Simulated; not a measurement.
**ScCuO2: magnetic states**

The task, for ScCuO2: make a base run at the listed cell, then find which magnetic order is lowest, then follow the energy without spin against volume.

Program: an electronic-structure code. Level of theory: DFT PBE+U, scalar-relativistic, plane waves, PAW. These are calculated values, not measurements.

## 1. The starting structure

It takes space group R-3m (No. 166, trigonal). Conventional cell: a = 3.215 Å, b = 3.215 Å, c = 17.089 Å, α = 90.00°, β = 90.00°, γ = 120.00°. Sc (site symmetry -3m) is surrounded by 6 O at 2.13 Å. Cu (site symmetry -3m) is surrounded by 2 O at 1.80 Å. Around O (site symmetry 3m) lie 1 Cu at 1.80 Å and 3 Sc at 2.13 Å.

Structure file:

```
Sc Cu O
1.0
     1.60775    0.92823    5.69633
    -1.60775    0.92823    5.69633
     0.00000   -1.85647    5.69633
Sc Cu O
1 1 2
Direct
  0.50000 0.50000 0.50000
  0.00000 0.00000 0.00000
  0.10520 0.10520 0.10520
  0.89480 0.89480 0.89480
```

The structure comes from the Crystallography Open Database; it is used as listed.

## 2. Quick check of gap, pressure and forces

input.yaml reads:

```yaml
crystal:
  lattice:
    - [1.6077489855, 0.9282343096, 5.69633]
    - [-1.6077489855, 0.9282343096, 5.69633]
    - [0.0, -1.8564686191, 5.69633]
  atoms:
    - { symbol: Sc, position: [0.5, 0.5, 0.5] }
    - { symbol: Cu, position: [0.0, 0.0, 0.0], spin: 1.0 }
    - { symbol: O, position: [0.1052, 0.1052, 0.1052] }
    - { symbol: O, position: [0.8948, 0.8948, 0.8948] }
basis:
  ecutwfc: 420
kpoints:
  mp_grid: { grid: [6, 6, 6] }
hamiltonian:
  xc: pbe
  hubbard: { sites: [{ species: Cu, l: d, u_eff: 4.0 }] }
scf:
  occupations: { method: gaussian, width: 0.1 }
output:
  forces: true
  stress: true
  eigenvalues: true
  populations: true
magnetization:
  spin_polarized: true
```

Command:

```console
dft run input.yaml --threads 1 --pin off --max-ram 2560MiB --backend cpu --events-out ev --progress --plain --runs-dir out
```

Standard output, cut to the lines that bear on the results:

```text
Warning: RAYON_NUM_THREADS=1 ignored (pool sized by the plan → 1); use --threads N
[...]
Sc: projections on atomic orbitals take those of the free atom [Ne] 3s2 3p6 3d1 4s2, of charge +0.00 (hamiltonian.pseudopotentials.projection_atoms); the dataset's partial waves leave at most 3.7e-7 of an orbital's norm unspanned inside its sphere
Cu: projections on atomic orbitals take those of the free atom [Ne] 3s2 3p6 3d10 4s1, of charge +0.00 (hamiltonian.pseudopotentials.projection_atoms); the dataset's partial waves leave at most 2.0e-6 of an orbital's norm unspanned inside its sphere
O: projections on atomic orbitals take those of the free atom [He] 2s2 2p4, of charge +0.00 (hamiltonian.pseudopotentials.projection_atoms); the dataset's partial waves leave at most 1.9e-8 of an orbital's norm unspanned inside its sphere
[...]
Pseudopotentials: kind: paw
Pseudopotential: Sc, paw, valence charge 11, recommended cutoff 420 eV (normal), Sc.paw
Pseudopotential: Cu, paw, valence charge 19, recommended cutoff 420 eV (normal), Cu.paw
Pseudopotential: O, paw, valence charge 6, recommended cutoff 420 eV (normal), O.paw
Functional definition: PBE
[...]
Crystal: 4 atoms, lattice volume = 51.006 Å³
Basis set: ecut = 420 eV, 1003 PW (Γ), FFT grids on a1−a3, a2−a3, a3, exchange–correlation on 48×48×90 points (8 copies of the dense FFT grid, shifted against one another)
Bands: 26, of which v1, the nominal top of the filled ones, is band 21 counted from 1 (20 counted from 0)
Symmetry: 12 space group operations
[...]
WARN: the starting moments were not kept: the SCF closed with an absolute magnetisation of 6.4e-6 μB, where they sum to 1 μB in size (1 site). That is at most 0.1 of that sum. Measured as dr2_m measures the in/out step, that magnetisation stands 1.3e-11 eV from none, at or under the [...]
SCF converged after 16 iterations
Magnetization: 0.0000 μB (21.0000 up, 21.0000 down)
Absolute magnetization: 0.0000 μB (∫|ρ↑−ρ↓|, with the PAW one-centre terms)
Spin contamination: 0.0000 ħ² per cell (⟨S²⟩ above its minimum at these occupations)
Per-site moments (μB) at R_I (Å): [(-3.406249258298154e-7, 0.8798754304787753), (1.5427849764690695e-6, 0.7415767210499997), (8.126228569129686e-7, 0.74157672105), (8.126228569375279e-7, 0.7415767210499997)]
Free energy (F): -9899.777224 eV
[...]
E sigma→0 (E₀):  -9899.777224 eV
Fermi energy:    10.291008 eV
[...]
--- Forces (eV/Å), atoms counted from 1 ---
  atom   1  Sc     0.00000000     0.00000000     0.00000000
  atom   2  Cu     0.00000000     0.00000000    -0.00000000
  atom   3  O     -0.00000000     0.00000000     1.26280539
  atom   4  O      0.00000000    -0.00000000    -1.26280539
[...]
--- Stress (GPa, compression-positive) ---
        0.964936       0.000000       0.000000
        0.000000       0.964936       0.000000
        0.000000       0.000000       9.846846
  P = ⅓ Tr σ = 3.9256 GPa (39.256 kbar)
--- Band table (eV; the first three rows and the last of 64) ---
[... band rows left out ...]
[...]
Occupation matrices written to <dir>
--- Löwdin populations: 4 sites ---
  site symbol       q [e]    m [muB]
     0     Sc      9.8466    -0.0000
     1     Cu     18.4213    -0.0000
     2      O      6.8005     0.0000
     3      O      6.8005     0.0000
  spilling = 0.003120 (of n_electrons = 42.000000)
```

Run time: 9.1 s. Hardware: 1 thread of AMD EPYC 7B13 (Zen 3), shared host; peak memory 0.5 GiB.

Site by site:

```tsv
atom	Löwdin electrons
Sc1	9.85
Cu2	18.42
O3	6.80
O4	6.80
```

Read-out: pressure 3.9 GPa, largest force 1.26 eV/Å, gap on this mesh 2.74 eV. By this gap the next run takes a mesh of 12×12×12 and a smearing of 0.02 eV.

## 3. The base run, for reference

input.yaml reads:

```yaml
crystal:
  lattice:
    - [1.6077489855, 0.9282343096, 5.69633]
    - [-1.6077489855, 0.9282343096, 5.69633]
    - [0.0, -1.8564686191, 5.69633]
  atoms:
    - { symbol: Sc, position: [0.5, 0.5, 0.5] }
    - { symbol: Cu, position: [0.0, 0.0, 0.0] }
    - { symbol: O, position: [0.1052, 0.1052, 0.1052] }
    - { symbol: O, position: [0.8948, 0.8948, 0.8948] }
basis:
  ecutwfc: 420
kpoints:
  mp_grid: { grid: [12, 12, 12] }
hamiltonian:
  xc: pbe
  hubbard: { sites: [{ species: Cu, l: d, u_eff: 4.0 }] }
scf:
  occupations: { method: gaussian, width: 0.02 }
output:
  forces: true
  stress: true
  eigenvalues: true
  populations: true
```

Command:

```console
dft run input.yaml --threads 1 --pin off --max-ram 2560MiB --backend cpu --events-out ev --progress --plain --runs-dir out
```

Standard output, cut to the lines that bear on the results:

```text
Warning: RAYON_NUM_THREADS=1 ignored (pool sized by the plan → 1); use --threads N
[...]
Sc: projections on atomic orbitals take those of the free atom [Ne] 3s2 3p6 3d1 4s2, of charge +0.00 (hamiltonian.pseudopotentials.projection_atoms); the dataset's partial waves leave at most 3.7e-7 of an orbital's norm unspanned inside its sphere
Cu: projections on atomic orbitals take those of the free atom [Ne] 3s2 3p6 3d10 4s1, of charge +0.00 (hamiltonian.pseudopotentials.projection_atoms); the dataset's partial waves leave at most 2.0e-6 of an orbital's norm unspanned inside its sphere
O: projections on atomic orbitals take those of the free atom [He] 2s2 2p4, of charge +0.00 (hamiltonian.pseudopotentials.projection_atoms); the dataset's partial waves leave at most 1.9e-8 of an orbital's norm unspanned inside its sphere
[...]
[... 1 set-up line as earlier in the session ...]
[...]
SCF converged after 9 iterations
Free energy (F): -9899.777427 eV
[...]
E sigma→0 (E₀):  -9899.777427 eV
Fermi energy:    10.294138 eV
[...]
--- Forces (eV/Å), atoms counted from 1 ---
  atom   1  Sc     0.00000000     0.00000000    -0.00000000
  atom   2  Cu     0.00000000     0.00000000     0.00000000
  atom   3  O      0.00000000     0.00000000     1.26271797
  atom   4  O      0.00000000    -0.00000000    -1.26271797
[...]
--- Stress (GPa, compression-positive) ---
        0.962209       0.000000       0.000000
        0.000000       0.962209       0.000000
        0.000000       0.000000       9.849591
  P = ⅓ Tr σ = 3.9247 GPa (39.247 kbar)
--- Band table (eV; the first three rows and the last of 189) ---
[... band rows left out ...]
[...]
Occupation matrices written to <dir>
--- Löwdin populations: 4 sites ---
  site symbol       q [e]
     0     Sc      9.8467
     1     Cu     18.4213
     2      O      6.8005
     3      O      6.8005
  spilling = 0.003120 (of n_electrons = 42.000000)
```

It took 19 s on 1 thread of AMD EPYC 7B13 (Zen 3), shared host; peak memory 0.7 GiB.

Site by site:

```tsv
atom	Löwdin electrons
Sc1	9.85
Cu2	18.42
O3	6.80
O4	6.80
```

This run gives -2474.9444 eV/atom at zero smearing, pressure 3.92 GPa, largest force 1.263 eV/Å and a gap of 2.73 eV on the mesh.

## 4. Start: large parallel starting moments

input.yaml, as its differences from that of step 3:

```diff
@@ -7,3 +7,3 @@
     - { symbol: Sc, position: [0.5, 0.5, 0.5] }
-    - { symbol: Cu, position: [0.0, 0.0, 0.0] }
+    - { symbol: Cu, position: [0.0, 0.0, 0.0], spin: 2.5 }
     - { symbol: O, position: [0.1052, 0.1052, 0.1052] }
@@ -24 +24,3 @@
   populations: true
+magnetization:
+  spin_polarized: true
```

Command:

```console
dft run input.yaml --threads 1 --pin off --max-ram 2560MiB --backend cpu --events-out ev --progress --plain --runs-dir out
```

Standard output, cut to the lines that bear on the results:

```text
Warning: RAYON_NUM_THREADS=1 ignored (pool sized by the plan → 1); use --threads N
[...]
Sc: projections on atomic orbitals take those of the free atom [Ne] 3s2 3p6 3d1 4s2, of charge +0.00 (hamiltonian.pseudopotentials.projection_atoms); the dataset's partial waves leave at most 3.7e-7 of an orbital's norm unspanned inside its sphere
Cu: projections on atomic orbitals take those of the free atom [Ne] 3s2 3p6 3d10 4s1, of charge +0.00 (hamiltonian.pseudopotentials.projection_atoms); the dataset's partial waves leave at most 2.0e-6 of an orbital's norm unspanned inside its sphere
O: projections on atomic orbitals take those of the free atom [He] 2s2 2p4, of charge +0.00 (hamiltonian.pseudopotentials.projection_atoms); the dataset's partial waves leave at most 1.9e-8 of an orbital's norm unspanned inside its sphere
[...]
[... 3 set-up lines as earlier in the session ...]
[...]
WARN: the starting moments were not kept: the SCF closed with an absolute magnetisation of 2.9e-6 μB, where they sum to 2.5 μB in size (1 site). That is at most 0.1 of that sum. Measured as dr2_m measures the in/out step, that magnetisation stands 2.4e-12 eV from none, at or under the [...]
Per-site moments (μB) at R_I (Å): [(-2.9445302849627075e-7, 0.8798754304787753), (-1.9278288298533345e-7, 0.7415767210499997), (6.476831630349797e-7, 0.74157672105), (6.476831630058117e-7, 0.7415767210499997)]
Free energy (F): -9899.777427 eV
[...]
E sigma→0 (E₀):  -9899.777427 eV
Fermi energy:    10.294177 eV
[...]
--- Forces (eV/Å), atoms counted from 1 ---
  atom   1  Sc     0.00000000     0.00000000     0.00000000
  atom   2  Cu     0.00000000     0.00000000    -0.00000000
  atom   3  O      0.00000000     0.00000000     1.26271605
  atom   4  O      0.00000000    -0.00000000    -1.26271605
[...]
--- Stress (GPa, compression-positive) ---
        0.962303       0.000000       0.000000
        0.000000       0.962303       0.000000
        0.000000       0.000000       9.849795
  P = ⅓ Tr σ = 3.9248 GPa (39.248 kbar)
--- Band table (eV; the first three rows and the last of 378) ---
[... band rows left out ...]
[...]
Occupation matrices written to <dir>
--- Löwdin populations: 4 sites ---
  site symbol       q [e]    m [muB]
     0     Sc      9.8467    -0.0000
     1     Cu     18.4213    -0.0000
     2      O      6.8005     0.0000
     3      O      6.8005     0.0000
  spilling = 0.003120 (of n_electrons = 42.000000)
```

Run time: 46 s. Hardware: 1 thread of AMD EPYC 7B13 (Zen 3), shared host; peak memory 0.86 GiB.

This run gives -2474.9444 eV/atom at zero smearing, pressure 3.92 GPa, largest force 1.263 eV/Å and a gap of 2.73 eV on the mesh. The moments have vanished. The log warns that the starting moments were lost.

## 5. Start: antiferromagnetic, doubled cell, propagation vector (0, 0, 1/2)

input.yaml reads:

```yaml
crystal:
  lattice:
    - [1.6077489855, 0.9282343096, 5.69633]
    - [-1.6077489855, 0.9282343096, 5.69633]
    - [0.0, -3.7129372382, 11.39266]
  atoms:
    - { symbol: Sc, position: [0.5, 0.5, 0.25] }
    - { symbol: Cu, position: [0.0, 0.0, 0.0], spin: 1.0 }
    - { symbol: O, position: [0.1052, 0.1052, 0.0526] }
    - { symbol: O, position: [0.8948, 0.8948, 0.4474] }
    - { symbol: Sc, position: [0.5, 0.5, 0.75] }
    - { symbol: Cu, position: [0.0, 0.0, 0.5], spin: -1.0 }
    - { symbol: O, position: [0.1052, 0.1052, 0.5526] }
    - { symbol: O, position: [0.8948, 0.8948, 0.9474] }
basis:
  ecutwfc: 420
kpoints:
  mp_grid: { grid: [12, 12, 6] }
hamiltonian:
  xc: pbe
  hubbard: { sites: [{ species: Cu, l: d, u_eff: 4.0 }] }
scf:
  occupations: { method: gaussian, width: 0.02 }
output:
  forces: true
  stress: true
  eigenvalues: true
  populations: true
magnetization:
  spin_polarized: true
```

Command:

```console
dft run input.yaml --threads 1 --pin off --max-ram 2560MiB --backend cpu --events-out ev --progress --plain --runs-dir out
```

Standard output, cut to the lines that bear on the results:

```text
Warning: RAYON_NUM_THREADS=1 ignored (pool sized by the plan → 1); use --threads N
[...]
Sc: projections on atomic orbitals take those of the free atom [Ne] 3s2 3p6 3d1 4s2, of charge +0.00 (hamiltonian.pseudopotentials.projection_atoms); the dataset's partial waves leave at most 3.7e-7 of an orbital's norm unspanned inside its sphere
Cu: projections on atomic orbitals take those of the free atom [Ne] 3s2 3p6 3d10 4s1, of charge +0.00 (hamiltonian.pseudopotentials.projection_atoms); the dataset's partial waves leave at most 2.0e-6 of an orbital's norm unspanned inside its sphere
O: projections on atomic orbitals take those of the free atom [He] 2s2 2p4, of charge +0.00 (hamiltonian.pseudopotentials.projection_atoms); the dataset's partial waves leave at most 1.9e-8 of an orbital's norm unspanned inside its sphere
[...]
[... 3 set-up lines as earlier in the session ...]
[...]
WARN: the starting moments were not kept: the SCF closed with an absolute magnetisation of 2.8e-6 μB, where they sum to 2 μB in size (2 sites). That is at most 0.1 of that sum. Measured as dr2_m measures the in/out step, that magnetisation stands 1.4e-12 eV from none, at or under the [...]
--- Forces (eV/Å), atoms counted from 1 ---
  atom   1  Sc     0.00000000     0.00000000    -0.00000000
  atom   2  Cu     0.00000000     0.00000000     0.00000000
  atom   3  O      0.00000000    -0.00000000     1.26271510
  atom   4  O      0.00000000     0.00000000    -1.26271510
  atom   5  Sc     0.00000000    -0.00000000     0.00000000
  atom   6  Cu     0.00000000     0.00000000     0.00000000
  atom   7  O      0.00000000    -0.00000000     1.26271510
  atom   8  O      0.00000000     0.00000000    -1.26271510
[...]
--- Stress (GPa, compression-positive) ---
        0.962306       0.000000       0.000000
        0.000000       0.962306       0.000000
        0.000000       0.000000       9.849787
  P = ⅓ Tr σ = 3.9248 GPa (39.248 kbar)
--- Band table (eV; the first three rows and the last of 484) ---
[...]
Occupation matrices written to <dir>
--- Löwdin populations: 8 sites ---
  site symbol       q [e]    m [muB]
     0     Sc      9.8467     0.0000
     1     Cu     18.4213    -0.0000
     2      O      6.8005     0.0000
     3      O      6.8005    -0.0000
     4     Sc      9.8467     0.0000
     5     Cu     18.4213     0.0000
     6      O      6.8005    -0.0000
     7      O      6.8005     0.0000
  spilling = 0.003120 (of n_electrons = 84.000000)
```

It took 2.5 min on 1 thread of AMD EPYC 7B13 (Zen 3), shared host; peak memory 2.3 GiB.

This run gives -2474.9444 eV/atom at zero smearing, pressure 3.92 GPa, largest force 1.263 eV/Å and a gap of 2.73 eV on the mesh. The moments have vanished. The log warns that the starting moments were lost.

## 6. Which state is lowest

All runs keep the base geometry. A propagation vector, in units of the reciprocal vectors, doubles the cell. Energies are extrapolated to zero smearing. Site moments are spin moments in atom-centred spheres that scale with the neighbour distance.

```tsv
start	ends	energy above the lowest (meV/atom)	site moments (μB)	gap on the mesh (eV)	pressure (GPa)	CPU time
no spin	non-magnetic (imposed)	0.00	none	2.73	3.9	19 s
large parallel starting moments	non-magnetic	0.00	none over 0.05	2.73	3.9	46 s
antiferromagnetic, doubled cell, propagation vector (0, 0, 1/2)	non-magnetic	0.00	none over 0.05	2.73	3.9	2.5 min
```

## 7. V/V0 = 1.06, start: no spin polarisation

input.yaml reads:

```yaml
crystal:
  lattice:
    - [1.6392814809, 0.9464396043, 5.8080511087]
    - [-1.6392814809, 0.9464396043, 5.8080511087]
    - [0.0, -1.8928792085, 5.8080511088]
  atoms:
    - { symbol: Sc, position: [0.5, 0.5, 0.5] }
    - { symbol: Cu, position: [0.0, 0.0, 0.0] }
    - { symbol: O, position: [0.1052, 0.1052, 0.1052] }
    - { symbol: O, position: [0.8948, 0.8948, 0.8948] }
basis:
  ecutwfc: 420
kpoints:
  mp_grid: { grid: [12, 12, 12] }
hamiltonian:
  xc: pbe
  hubbard: { sites: [{ species: Cu, l: d, u_eff: 4.0 }] }
scf:
  occupations: { method: gaussian, width: 0.02 }
output:
  forces: true
  stress: true
  eigenvalues: true
```

Command:

```console
dft run input.yaml --threads 1 --pin off --max-ram 2560MiB --backend cpu --events-out ev --progress --plain --runs-dir out
```

Standard output, cut to the lines that bear on the results:

```text
Warning: RAYON_NUM_THREADS=1 ignored (pool sized by the plan → 1); use --threads N
[...]
Sc: projections on atomic orbitals take those of the free atom [Ne] 3s2 3p6 3d1 4s2, of charge +0.00 (hamiltonian.pseudopotentials.projection_atoms); the dataset's partial waves leave at most 3.7e-7 of an orbital's norm unspanned inside its sphere
Cu: projections on atomic orbitals take those of the free atom [Ne] 3s2 3p6 3d10 4s1, of charge +0.00 (hamiltonian.pseudopotentials.projection_atoms); the dataset's partial waves leave at most 2.0e-6 of an orbital's norm unspanned inside its sphere
O: projections on atomic orbitals take those of the free atom [He] 2s2 2p4, of charge +0.00 (hamiltonian.pseudopotentials.projection_atoms); the dataset's partial waves leave at most 1.9e-8 of an orbital's norm unspanned inside its sphere
[...]
[... 1 set-up line as earlier in the session ...]
[...]
SCF iter   1: F=—  HF=-9899.804039 eV  |F-HF|=—  |Δ(HF+E_count)|=         —  Δρ=5.67e-2  dr2=1.29e0  ethr=3.05e-3  ⟨swp⟩=1.0  Hψ=23776  notcnv=0
[...]
SCF iter   9: F=-9899.771558 eV  HF=-9899.771558 eV  |F-HF|=7.73e-10  |Δ(HF+E_count)|=   8.54e-8  Δρ=1.26e-5  dr2=4.94e-8  ethr=2.38e-10  ⟨swp⟩=7.1  Hψ=21940  notcnv=0
[...]
SCF converged after 9 iterations
Free energy (F): -9899.771558 eV
[...]
E sigma→0 (E₀):  -9899.771558 eV
Fermi energy:    9.459896 eV
[...]
--- Forces (eV/Å), atoms counted from 1 ---
  atom   1  Sc    -0.00000000    -0.00000000    -0.00000000
  atom   2  Cu    -0.00000000     0.00000000    -0.00000000
  atom   3  O     -0.00000000     0.00000000     1.19308293
  atom   4  O      0.00000000    -0.00000000    -1.19308293
[...]
--- Stress (GPa, compression-positive) ---
       -5.540211       0.000000       0.000000
        0.000000      -5.540211       0.000000
        0.000000       0.000000      -1.266260
  P = ⅓ Tr σ = -4.1156 GPa (-41.156 kbar)
--- Band table (eV; the first three rows and the last of 189) ---
[... band rows left out ...]
[...]
Occupation matrices written to <dir>
```

Run time: 17 s. Hardware: 1 thread of AMD EPYC 7B13 (Zen 3), shared host; peak memory 0.73 GiB.

Result: -2474.9429 eV/atom at zero smearing, pressure -4.12 GPa, largest force 1.193 eV/Å and a gap of 2.73 eV on the mesh.

[end of part 1 of 2]
